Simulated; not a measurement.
# EuCd2P2 (P-3m1): the equilibrium volume, part 4 of 4

At what volume is EuCd2P2 (P-3m1) free of pressure?

DFT r²SCAN, scalar-relativistic, plane waves, PAW (the target; the first runs use scalar-relativistic PBE).

## (5) Next volume: 23.159 Å³/atom, shape and atoms relaxed

File input.yaml:

```yaml
crystal:
  lattice:
    - [4.3350155362, 0.0, 0.0]
    - [-2.1675077681, 3.7542335801, 0.0]
    - [0.0, 0.0, 7.1151081296]
  atoms:
    - { symbol: Cd, position: [0.6666666667, 0.3333333333, 0.3618168436] }
    - { symbol: Cd, position: [0.3333333333, 0.6666666667, 0.6381831564] }
    - { symbol: Eu, position: [0.0, 0.0, 0.0], spin: 7.52 }
    - { symbol: P, position: [0.6666666667, 0.3333333333, 0.7529606464] }
    - { symbol: P, position: [0.3333333333, 0.6666666667, 0.2470393536] }
basis:
  ecutwfc: 500
  ecutrho_ratio: 4
kpoints:
  mp_grid: { grid: [8, 8, 4] }
hamiltonian:
  xc: r2scan
scf:
  occupations: { method: gaussian, width: 0.05 }
output:
  forces: true
  stress: true
  eigenvalues: true
  populations: true
magnetization:
  spin_polarized: true
relax:
  f_tol: 0.01
  max_steps: 40
  cell: { stress_tol: 0.1, fix: [volume] }
```

Command:

```sh
$ dft run input.yaml --threads 4 --pin off --max-ram 7168MiB --backend cpu --events-out ev --progress --plain --runs-dir out
```

The program printed:

```text
Warning: where an SCF of this run starts from atoms to list the orders of its open shells, Eu (site 2, from 0) starts with 6.32 μB on its 4f shell and 0.68 μB on its 5d shell, in the place of the 7.52 μB that the deck gives it: its open shells can hold no more by Hund's first rule. To start from spheres of the given moment, type scf.initial_density.shell_occupations: []
Warning: RAYON_NUM_THREADS=4 ignored (pool sized by the plan → 4); use --threads N
Eu: projections on atomic orbitals take those of the free atom [Kr 4d10] 4f7 5s2 5p6 5d0 6s2, of charge +0.00 (hamiltonian.pseudopotentials.projection_atoms); the dataset's partial waves leave at most 1.0e-3 of an orbital's norm unspanned inside its sphere
[... 11 set-up lines as earlier in the session ...]
Crystal: 5 atoms, lattice volume = 115.796 Å³
Basis set: ecut = 500 eV, 2923 PW (Γ), exchange–correlation on 128×128×216 points (64 copies of the dense FFT grid, shifted against one another)
Bands: 45, of which v1, the nominal top of the filled ones, is band 34 counted from 1 (33 counted from 0)
[... 2 set-up lines as earlier in the session ...]
Magnetic group: BNS 164.85 (UNI 1315), of the structure as read, at distance tolerance 4.9e-5 Å
k-points: 35 of 256
[... 11 set-up lines as earlier in the session ...]
Starting moments: Σ|m| = 7.52 μB on 1 of 5 sites
[... 2 set-up lines as earlier in the session ...]
SCF iter   1: F=—  HF=-26838.512772 eV  |F-HF|=—  |Δ(HF+E_count)|=         —  Δρ=3.85e-2 (↑3.85e-2 ↓2.47e-2)  dr2=6.49e0  dr2_τ=2.62e-2  dr2_m=5.52e-1  M=6.999 μB ∫|m|=7.135 μB  β_m=1.00  ethr=3.10e-3  ⟨swp⟩=6.9  Hψ=11889  notcnv=0
Mixer restart at iter 1: flushing history
preconditioner: auto → Kerker (q_TF=auto, 2.491 Å⁻¹)  [metal: Δε(μ)=0.012 eV  Ē_g=11.699 eV  σ=0.050 eV  W_gap=0.14  n_scr=34 (ndim 8)  ℏωp=24.2 eV  f_vac=0.010  D(μ)=4.21/eV (n_scr^D=34)]
spin=Collinear: Kerker preconditioning applied to the charge; magnetization (m = ρ↑ − ρ↓) channel mixes plain (no charge-response kernel on spin).
SCF iter   2: F=—  HF=-26838.471763 eV  |F-HF|=—  |Δ(HF+E_count)|=   4.10e-2  Δρ=1.67e-2 (↑1.67e-2 ↓1.63e-2)  dr2=3.81e0  dr2_τ=9.95e-3  dr2_m=2.33e-3  M=7.000 μB ∫|m|=7.171 μB  β_m=1.00  ethr=3.10e-3  ⟨swp⟩=2.8  Hψ=5720  notcnv=0  defer=182  κ⁻¹=1.0e0(r=1)
SCF iter   3: F=—  HF=-26838.510163 eV  |F-HF|=—  |Δ(HF+E_count)|=   3.84e-2  Δρ=9.48e-3 (↑9.48e-3 ↓9.20e-3)  dr2=1.33e0  dr2_τ=4.21e-3  dr2_m=2.54e-3  M=7.000 μB ∫|m|=7.205 μB  β_m=1.00  ethr=3.10e-3  ⟨swp⟩=3.6  Hψ=5426  notcnv=0  defer=184  κ⁻¹=2.2e-1(r=2)
SCF iter   4: F=—  HF=-26838.700145 eV  |F-HF|=—  |Δ(HF+E_count)|=   1.90e-1  Δρ=7.02e-3 (↑7.02e-3 ↓5.37e-3)  dr2=3.48e-1  dr2_τ=1.81e-3  dr2_m=3.27e-3  M=7.000 μB ∫|m|=7.215 μB  β_m=1.00  ethr=1.98e-3  ⟨swp⟩=3.4  Hψ=5909  notcnv=0  defer=255  κ⁻¹=1.8e-2(r=3)
SCF iter   5: F=—  HF=-26838.722189 eV  |F-HF|=—  |Δ(HF+E_count)|=   2.20e-2  Δρ=5.01e-3 (↑5.01e-3 ↓4.30e-3)  dr2=2.33e-1  dr2_τ=7.50e-4  dr2_m=6.28e-4  M=7.000 μB ∫|m|=7.196 μB  β_m=1.00  ethr=5.19e-4  ⟨swp⟩=2.7  Hψ=4196  notcnv=0  defer=255  κ⁻¹=4.5e-3(r=4)
SCF iter   6: F=—  HF=-26838.691331 eV  |F-HF|=—  |Δ(HF+E_count)|=   3.09e-2  Δρ=3.24e-3 (↑3.24e-3 ↓2.74e-3)  dr2=3.88e-2  dr2_τ=3.73e-4  dr2_m=4.46e-3  M=7.000 μB ∫|m|=7.154 μB  β_m=1.00  ethr=3.47e-4  ⟨swp⟩=4.1  Hψ=6296  notcnv=0  defer=259  κ⁻¹=8.5e-4(r=5)
SCF iter   7: F=—  HF=-26838.684604 eV  |F-HF|=—  |Δ(HF+E_count)|=   6.73e-3  Δρ=1.87e-3 (↑1.56e-3 ↓1.87e-3)  dr2=1.58e-2  dr2_τ=2.38e-4  dr2_m=1.98e-4  M=7.000 μB ∫|m|=7.158 μB  β_m=1.00  ethr=5.78e-5  ⟨swp⟩=2.5  Hψ=5868  notcnv=0  defer=282  κ⁻¹=4.1e-4(r=6)
SCF iter   8: F=—  HF=-26838.687841 eV  |F-HF|=—  |Δ(HF+E_count)|=   3.24e-3  Δρ=2.10e-3 (↑2.10e-3 ↓9.51e-4)  dr2=7.47e-3  dr2_τ=3.94e-5  dr2_m=6.43e-4  M=7.000 μB ∫|m|=7.156 μB  β_m=1.00  ethr=2.36e-5  ⟨swp⟩=2.5  Hψ=4728  notcnv=0  defer=290  κ⁻¹=3.6e-4(r=7)
SCF iter   9: F=—  HF=-26838.698028 eV  |F-HF|=—  |Δ(HF+E_count)|=   1.02e-2  Δρ=1.24e-3 (↑1.24e-3 ↓4.33e-4)  dr2=2.84e-3  dr2_τ=1.01e-5  dr2_m=3.15e-4  M=7.000 μB ∫|m|=7.152 μB  β_m=1.00  ethr=1.12e-5  ⟨swp⟩=2.2  Hψ=4602  notcnv=0  defer=290  κ⁻¹=9.8e-5(r=8)
SCF iter  10: F=—  HF=-26838.701199 eV  |F-HF|=—  |Δ(HF+E_count)|=   3.17e-3  Δρ=5.40e-4 (↑5.40e-4 ↓2.81e-4)  dr2=8.78e-4  dr2_τ=4.89e-6  dr2_m=8.20e-5  M=7.000 μB ∫|m|=7.149 μB  β_m=1.00  ethr=4.24e-6  ⟨swp⟩=2.3  Hψ=5260  notcnv=0  defer=289  κ⁻¹=2.0e-5(r=8)
SCF iter  11: F=—  HF=-26838.701333 eV  |F-HF|=—  |Δ(HF+E_count)|=   1.34e-4  Δρ=2.13e-4 (↑2.13e-4 ↓2.07e-4)  dr2=2.74e-4  dr2_τ=3.03e-6  dr2_m=3.64e-7  M=7.000 μB ∫|m|=7.151 μB  β_m=1.00  ethr=1.31e-6  ⟨swp⟩=2.2  Hψ=5493  notcnv=0  defer=290  κ⁻¹=1.9e-5(r=8)
SCF iter  12: F=—  HF=-26838.701174 eV  |F-HF|=—  |Δ(HF+E_count)|=   1.60e-4  Δρ=4.01e-4 (↑4.01e-4 ↓9.68e-5)  dr2=1.88e-4  dr2_τ=8.31e-7  dr2_m=3.98e-5  M=7.000 μB ∫|m|=7.155 μB  β_m=1.00  ethr=4.09e-7  ⟨swp⟩=2.0  Hψ=5167  notcnv=0  defer=290  κ⁻¹=2.7e-5(r=8)
SCF iter  13: F=—  HF=-26838.701361 eV  |F-HF|=—  |Δ(HF+E_count)|=   1.87e-4  Δρ=2.04e-4 (↑2.04e-4 ↓6.59e-5)  dr2=5.68e-5  dr2_τ=8.94e-7  dr2_m=9.48e-6  M=7.000 μB ∫|m|=7.154 μB  β_m=1.00  ethr=2.81e-7  ⟨swp⟩=2.0  Hψ=5048  notcnv=0  defer=289  κ⁻¹=1.6e-5(r=8)
SCF iter  14: F=—  HF=-26838.701409 eV  |F-HF|=—  |Δ(HF+E_count)|=   4.80e-5  Δρ=7.11e-5 (↑7.11e-5 ↓4.16e-5)  dr2=9.99e-6  dr2_τ=2.49e-7  dr2_m=9.78e-7  M=7.000 μB ∫|m|=7.153 μB  β_m=1.00  ethr=8.48e-8  ⟨swp⟩=2.0  Hψ=4945  notcnv=0  defer=289  κ⁻¹=5.4e-5(r=8)
SCF iter  15: F=—  HF=-26838.701419 eV  |F-HF|=—  |Δ(HF+E_count)|=   9.75e-6  Δρ=1.90e-5 (↑1.74e-5 ↓1.90e-5)  dr2=1.28e-6  dr2_τ=1.96e-8  dr2_m=2.33e-8  M=7.000 μB ∫|m|=7.152 μB  β_m=1.00  ethr=1.49e-8  ⟨swp⟩=2.4  Hψ=5019  notcnv=0  defer=289  κ⁻¹=1.1e-5(r=8)
SCF iter  16: F=—  HF=-26838.701420 eV  |F-HF|=—  |Δ(HF+E_count)|=   8.56e-7  Δρ=2.75e-5 (↑2.75e-5 ↓8.89e-6)  dr2=1.20e-6  dr2_τ=1.26e-8  dr2_m=1.37e-7  M=7.000 μB ∫|m|=7.153 μB  β_m=1.00  ethr=1.91e-9  ⟨swp⟩=2.7  Hψ=5144  notcnv=0  defer=289  κ⁻¹=1.2e-5(r=8)
SCF iter  17: F=—  HF=-26838.701420 eV  |F-HF|=—  |Δ(HF+E_count)|=   2.48e-7  Δρ=8.62e-6 (↑8.62e-6 ↓5.50e-6)  dr2=1.49e-7  dr2_τ=2.00e-9  dr2_m=2.46e-8  M=7.000 μB ∫|m|=7.153 μB  β_m=1.00  ethr=1.79e-9  ⟨swp⟩=2.0  Hψ=4945  notcnv=0  defer=289  κ⁻¹=1.4e-5(r=8)
SCF iter  18: F=—  HF=-26838.701420 eV  |F-HF|=—  |Δ(HF+E_count)|=   2.15e-7  Δρ=5.80e-6 (↑5.80e-6 ↓3.42e-6)  dr2=6.57e-8  dr2_τ=1.18e-9  dr2_m=5.77e-9  M=7.000 μB ∫|m|=7.153 μB  β_m=1.00  ethr=2.22e-10  ⟨swp⟩=2.4  Hψ=4965  notcnv=0  defer=289  κ⁻¹=8.6e-6(r=8)
SCF iter  19: F=—  HF=-26838.701420 eV  |F-HF|=—  |Δ(HF+E_count)|=   3.00e-8  Δρ=9.53e-6 (↑9.53e-6 ↓1.95e-6)  dr2=1.16e-7  dr2_τ=2.33e-10  dr2_m=2.04e-8  M=7.000 μB ∫|m|=7.153 μB  β_m=1.00  ethr=9.81e-11  ⟨swp⟩=2.0  Hψ=4939  notcnv=0  defer=289  κ⁻¹=5.6e-6(r=8)
SCF iter  20: F=-26838.701420 eV  HF=-26838.701420 eV  |F-HF|=9.39e-9  |Δ(HF+E_count)|=   1.03e-9  Δρ=2.59e-6 (↑2.59e-6 ↓1.02e-6)  dr2=1.38e-8  dr2_τ=8.29e-11  dr2_m=2.19e-9  M=7.000 μB ∫|m|=7.153 μB  ethr=9.81e-11  ⟨swp⟩=12.4  Hψ=15992  notcnv=0
SCF 1 converged in 20 iterations: F = -26838.701420 eV  dr2 = 1.38e-8
relax step   1: F+E_penalty+E_count = -26838.70142016 eV  Δ(F+E_penalty+E_count) = +0.000e0 eV  max|allowed force component| = 7.703e-3 eV/Å  Δτ_max = 0.0000 Å  P = +0.009 GPa  Ω = 115.796 Å³  fix = [volume]  reactions: volume +0.009 GPa  (20 SCF iters, dr2 threshold 1.00e-7 eV, accepted)
Initial density: handed on by an earlier stage of this run
Starting moments: Σ|m| = 7.52 μB on 1 of 5 sites; this step starts from the density that it was given
Initial wavefunctions: pseudopotential atomic-orbital guess (no wavefunctions were taken with the density)
iter 1 solved again at ethr=1.64e-7 eV; its pass at ethr=3.10e-3 eV (dr2=1.10e-4 eV) is discarded
SCF iter   1: F=—  HF=-26838.701420 eV  |F-HF|=—  |Δ(HF+E_count)|=         —  Δρ=5.21e-6 (↑5.21e-6 ↓1.28e-6)  dr2=4.93e-8  dr2_τ=3.90e-10  dr2_m=7.30e-9  M=7.000 μB ∫|m|=7.153 μB  β_m=1.00  ethr=1.64e-7  ⟨swp⟩=4.4  Hψ=22995  notcnv=0
eigensolver tolerance schedule: the retry pair's looser diagonalisation over-reported the residual by 2228.24 of it (diagonalisation noise at 0.13 of the residual, at the tolerance the schedule requests for it); recorded, not acted on — ethr = c·dr2/N_el stays at c = 1.0e-1
preconditioner: auto → Kerker (q_TF=auto, 2.491 Å⁻¹)  [metal: Δε(μ)=0.044 eV  Ē_g=12.234 eV  σ=0.050 eV  W_gap=0.46  n_scr=34 (ndim 8)  ℏωp=24.2 eV  f_vac=0.026  D(μ)=0.20/eV (n_scr^D=0)]
spin=Collinear: Kerker preconditioning applied to the charge; magnetization (m = ρ↑ − ρ↓) channel mixes plain (no charge-response kernel on spin).
SCF iter   2: F=—  HF=-26838.701420 eV  |F-HF|=—  |Δ(HF+E_count)|=   2.10e-7  Δρ=1.91e-6 (↑1.91e-6 ↓1.68e-6)  dr2=4.90e-9  dr2_τ=5.06e-10  dr2_m=2.83e-9  M=7.000 μB ∫|m|=7.153 μB  β_m=1.00  ethr=7.36e-11  ⟨swp⟩=4.0  Hψ=6916  notcnv=0  κ⁻¹=1.0e0(r=1)
SCF iter   3: F=—  HF=-26838.701420 eV  |F-HF|=—  |Δ(HF+E_count)|=   5.77e-9  Δρ=7.47e-7 (↑7.47e-7 ↓6.71e-7)  dr2=3.24e-9  dr2_τ=4.29e-11  dr2_m=1.36e-10  M=7.000 μB ∫|m|=7.153 μB  β_m=1.00  ethr=7.31e-12  ⟨swp⟩=2.0  Hψ=4945  notcnv=0  κ⁻¹=2.4e-2(r=2)
SCF iter   4: F=—  HF=-26838.701420 eV  |F-HF|=—  |Δ(HF+E_count)|=  6.77e-10  Δρ=4.85e-7 (↑4.85e-7 ↓4.60e-7)  dr2=1.78e-9  dr2_τ=9.89e-12  dr2_m=3.02e-12  M=7.000 μB ∫|m|=7.153 μB  β_m=1.00  ethr=4.84e-12  ⟨swp⟩=2.0  Hψ=4627  notcnv=0  κ⁻¹=2.8e-3(r=3)
SCF iter   5: F=—  HF=-26838.701420 eV  |F-HF|=—  |Δ(HF+E_count)|=   1.00e-9  Δρ=3.47e-7 (↑3.47e-7 ↓2.94e-7)  dr2=5.37e-10  dr2_τ=3.05e-12  dr2_m=7.32e-12  M=7.000 μB ∫|m|=7.153 μB  β_m=1.00  ethr=2.66e-12  ⟨swp⟩=2.0  Hψ=4307  notcnv=0  κ⁻¹=6.6e-4(r=4)
SCF iter   6: F=—  HF=-26838.701420 eV  |F-HF|=—  |Δ(HF+E_count)|=  4.00e-10  Δρ=3.36e-7 (↑3.36e-7 ↓1.43e-7)  dr2=2.73e-10  dr2_τ=3.40e-12  dr2_m=1.75e-11  M=7.000 μB ∫|m|=7.153 μB  β_m=1.00  ethr=1.00e-12  ⟨swp⟩=2.0  Hψ=4921  notcnv=0  κ⁻¹=1.9e-4(r=5)
SCF iter   7: F=—  HF=-26838.701420 eV  |F-HF|=—  |Δ(HF+E_count)|=  9.82e-11  Δρ=1.70e-7 (↑1.70e-7 ↓8.59e-8)  dr2=8.63e-11  dr2_τ=1.17e-12  dr2_m=7.18e-12  M=7.000 μB ∫|m|=7.153 μB  β_m=1.00  ethr=1.00e-12  ⟨swp⟩=2.0  Hψ=4204  notcnv=0  κ⁻¹=7.0e-5(r=6)
SCF iter   8: F=-26838.701420 eV  HF=-26838.701420 eV  |F-HF|=0.00e0  |Δ(HF+E_count)|=  3.64e-11  Δρ=9.39e-8 (↑9.39e-8 ↓5.56e-8)  dr2=1.92e-11  dr2_τ=1.78e-13  dr2_m=7.77e-13  M=7.000 μB ∫|m|=7.153 μB  ethr=1.00e-12  ⟨swp⟩=4.7  Hψ=12009  notcnv=0
SCF 2 converged in 8 iterations: F = -26838.701420 eV  dr2 = 1.92e-11
relax step   2: F+E_penalty+E_count = -26838.70142017 eV  Δ(F+E_penalty+E_count) = -9.637e-9 eV  max|allowed force component| = 7.710e-3 eV/Å  Δτ_max = 0.0000 Å  P = +0.009 GPa  Ω = 115.796 Å³  fix = [volume]  reactions: volume +0.009 GPa  stress off target by 1.60e-2 GPa on what of the cell is left free  SCF on the basis re-selected at this cell (its energy is not comparable with the rows above)  (8 SCF iters)
basis re-selected at this cell: Δ(F+E_penalty+E_count) = -9.637e-9 eV, ΔP = -0.000 GPa vs the last step (what re-selecting the basis moved, of the pressure what is left beyond the Pulay correction that the steps carried, after the strain that the cell walked since its last selection, with what the two solves' SCF thresholds leave and, on support functions, any second-order correction that the steps lacked; it is no measure of the basis error at this ecutwfc). This SCF's stress stands 1.60e-2 GPa from its target on what of the cell is left free (relax.cell.stress_tol is 1.00e-1 GPa) and its largest allowed force component is 7.71e-3 eV/Å (relax.f_tol is 1.00e-2 eV/Å): within both
SCF converged after 8 iterations
Stability not checked: this state was not tested for a lower state beside it, because the mixer in use, unlike msr1, does not test its closes by its own steps (another_mixer; see scf.mixing.algorithm and scf.lower_state_search)
Magnetization: 7.0000 μB (37.0000 up, 30.0000 down)
Absolute magnetization: 7.1565 μB (∫|ρ↑−ρ↓|, with the PAW one-centre terms)
Spin contamination: 0.0174 ħ² per cell (⟨S²⟩ above its minimum at these occupations)
Per-site moments (μB) at R_I (Å): [(0.0005538770158357476, 1.0859836403310879), (0.0005538770158357921, 1.0859836403310879), (6.836163008744727, 1.2615805456768747), (-0.024596817198040875, 1.0859836403310879), (-0.024596817198041524, 1.0859836403310879)]
Free energy (F): -26838.701420 eV
Harris-Foulkes:  -26838.701420 eV  (|F-HF|=0.00e0)
Internal energy: -26838.701168 eV  (E = F + TS)
E sigma→0 (E₀):  -26838.701294 eV
Entropy (-TS):   -0.000253 eV (-0.051 meV/atom)
Fermi energy:    11.689339 eV
--- Per-component energies (eV) ---
  E_band       = -936.763770
  E_kinetic    = 1502.245650
  E_local      = -9455.407617  (includes V_loc(G=0)·N_el)
  E_nonlocal   = 608.775852
  E_hartree    = 4280.508412
  E_xc         = -626.253247
  E_vxc        = -849.685022  (∫ρ·V_xc dr)
  E_paw        = -15770.432017  (= ΣΔE_a)
  E_vpaw       = -1357.193433  (= ΣTr[D̂ρ^β])
  E_aug_tail   = 0.000013  (compensation charges beyond the density's cutoff)
  E_vtau       = 53.483976  (kinetic-family band-sum trace: ∫τ·v_τ [+ j·A + Jᵃ·Aᵃ] dr)
  E_ewald      = -7377.107732
  E_core_change = -1.030482  (= ΣΔE_core)
  E_smearing   = -0.000253  (= −TS)
  E_closure    = 0.000000  (closes the sum)
  Σ components = -26838.701420   (vs F -26838.701420, Δ=0.00e0)
--- Forces (eV/Å), atoms counted from 1 ---
  atom   1  Cd     0.00000000     0.00000000    -0.00009333
  atom   2  Cd    -0.00000000    -0.00000000     0.00009333
  atom   3  Eu     0.00000000    -0.00000000     0.00000000
  atom   4  P      0.00000000     0.00000000     0.00770962
  atom   5  P      0.00000000    -0.00000000    -0.00770962
  max |Σ_I F_I| component: 1.85e-17 eV/Å
--- Stress (GPa, compression-positive) ---
        0.016490       0.000000      -0.000000
        0.000000       0.016490       0.000000
       -0.000000       0.000000      -0.007471
  P = ⅓ Tr σ = 0.0085 GPa (0.085 kbar)
--- Band table (eV; the first three rows and the last of 70) ---
  k-point 0 ↑: bands = ["-94.8351", "-94.8340", "-54.9939", "-54.9863", "-54.9814", "-54.9814", "-54.9755", "-54.9755", "-31.2057", "-9.5159", "-9.3633", "-9.3633", "-0.8491", "-0.2400", "1.3574", "1.3574", "1.3964", "1.3964", "1.7205", "1.7205", "1.8836", "2.0480", "2.0480", "2.2217", "5.6607", "9.0750", "9.0750", "10.0641", "10.1841", "10.1841", "11.2112", "11.2735", "11.2735", "11.3241", "11.6111", "11.6737", "11.6737", "11.7204", "12.0910", "12.9036", "13.2224", "13.2224", "14.4543", "14.4543", "15.7079"]
  k-point 1 ↑: bands = ["-94.8351", "-94.8340", "-54.9939", "-54.9863", "-54.9814", "-54.9814", "-54.9755", "-54.9755", "-31.2057", "-9.5165", "-9.3633", "-9.3633", "-0.7441", "-0.2998", "1.3528", "1.3528", "1.4011", "1.4011", "1.7250", "1.7250", "1.8710", "2.0202", "2.0427", "2.0427", "6.1440", "9.1985", "9.1985", "9.3444", "10.0034", "10.0034", "11.1769", "11.2753", "11.2753", "11.3240", "11.3374", "11.5840", "11.5840", "11.8855", "12.5614", "13.2890", "13.2890", "13.5063", "14.6824", "14.6824", "15.9483"]
  k-point 2 ↑: bands = ["-94.8351", "-94.8340", "-54.9939", "-54.9863", "-54.9814", "-54.9814", "-54.9755", "-54.9755", "-31.2057", "-9.5172", "-9.3633", "-9.3633", "-0.5511", "-0.4459", "1.3485", "1.3485", "1.4057", "1.4057", "1.7293", "1.7293", "1.7878", "1.9121", "2.0373", "2.0373", "6.7730", "8.5828", "9.4298", "9.4298", "9.7144", "9.7144", "11.1885", "11.2769", "11.2769", "11.3240", "11.3311", "11.5219", "11.5219", "11.7168", "12.8633", "13.2686", "13.2686", "14.8156", "15.1658", "15.4487", "15.4487"]
  k-point 34 ↓: bands = ["-94.8340", "-94.8339", "-54.9898", "-54.9890", "-54.9825", "-54.9774", "-54.9766", "-54.9749", "-27.5106", "-6.9208", "-6.8454", "-6.8424", "-0.2226", "-0.1577", "1.4811", "1.5883", "1.6083", "1.6540", "1.6876", "1.7815", "1.7897", "1.9683", "2.5825", "2.6785", "5.9598", "6.0171", "7.4411", "8.1825", "8.7100", "9.1423", "13.0938", "13.5414", "14.4598", "14.7544", "15.3417", "15.4682", "16.7269", "17.0054", "17.5965", "17.6119", "17.6229", "17.6744", "17.7594", "17.8988", "18.0659"]
--- Relaxed structure (1 steps of the walk, 1 accepted, 1 SCFs on fresh bases) ---
  F+E_penalty+E_count = -26838.70142017 eV   max|allowed force component| = 7.710e-3 eV/Å   (the final SCF, on the basis selected at the relaxed cell)
  cell:  # Å, volume = 115.7960 Å³
    - [4.3350155361714675, 0.0, 0.0]
    - [-2.1675077680857338, 3.75423358012471, 0.0]
    - [0.0, 0.0, 7.1151081296]
  atoms:
    - { symbol: Cd, position: [0.6666666666666666, 0.3333333333333333, 0.3618168436] }
    - { symbol: Cd, position: [0.3333333333333333, 0.6666666666666666, 0.6381831564] }
    - { symbol: Eu, position: [0.0, 0.0, 0.0] }
    - { symbol: P, position: [0.6666666666666666, 0.3333333333333333, 0.7529606464] }
    - { symbol: P, position: [0.3333333333333333, 0.6666666666666666, 0.2470393536] }
--- Löwdin populations: 5 sites ---
  site symbol       q [e]    m [muB]
     0     Cd     18.7374     0.0030
     1     Cd     18.7374     0.0030
     2     Eu     17.0338     7.0583
     3      P      6.0117    -0.0419
     4      P      6.0117    -0.0419
  spilling = 0.006987 (of n_electrons = 67.000000)
```

Run time: 52 s. Hardware: 4 threads of Arm Neoverse V1, shared host; peak memory 0.95 GiB.

Relaxation path:

```
step  energy from step 1 (meV/atom)  largest force component (eV/Å)  pressure (GPa)  volume (Å³/atom)
   1                            0.0                           0.008            0.01            23.159
   2                            0.0                           0.008            0.01            23.159
```

Step 1 is the start. Step 2 repeats the geometry before it on a plane-wave basis chosen anew for the final cell, which leaves the energy as it was.

This gives: volume 23.159 Å³/atom, pressure 0.01 GPa, mesh gap 0.04 eV, spin moments in the atoms' spheres Eu 6.84 μB.

## (6) The way to zero pressure

```
step   level   mesh       relaxed  volume (Å³/atom)  pressure (GPa)
   2     PBE  6×6×4           all            23.361            0.02
   3  r²SCAN  8×8×4  shape, atoms            23.361           -0.53
   4  r²SCAN  8×8×4  shape, atoms            23.268           -0.29
   5  r²SCAN  8×8×4  shape, atoms            23.159            0.01
```

How the cell compares, before and after:

| cell as typed | before | after | change |
| --- | --- | --- | --- |
| a (Å) | 4.340 | 4.335 | -0.1 % |
| b (Å) | 4.340 | 4.335 | -0.1 % |
| c (Å) | 7.133 | 7.115 | -0.2 % |
| volume (Å³/atom) | 23.267 | 23.159 | -0.5 % |
| shortest distance (Å) | 2.635 | 2.633 | -0.1 % |
| space group | P-3m1 | P-3m1 | same |

## (7) Outcome

What follows sums up all 4 parts. Changes of volume or cell count from the first structure of part 1.

| quantity | value |
| --- | --- |
| volume | 23.159 Å³/atom |
| pressure | 0.01 GPa |
| conventional cell | a = 4.335 Å, b = 4.335 Å, c = 7.115 Å, α = 90.00°, β = 90.00°, γ = 120.00° |
| gap on the mesh | 0.04 eV |
| spin moments in spheres | Eu 6.84 μB |

In words: Over the 4 runs shown the cell moved from 23.27 to 23.16 Å³/atom, a change of -0.5 %, where the pressure is zero within 0.01 GPa. r²SCAN puts the volume about 1 % below the PBE estimate, which also had a coarser mesh. No U or exact exchange acts on the open f shell of Eu, so the gap holds for this level alone and is likely too small. Spin–orbit coupling is left out, though the cell holds Eu; it splits the 4f levels.
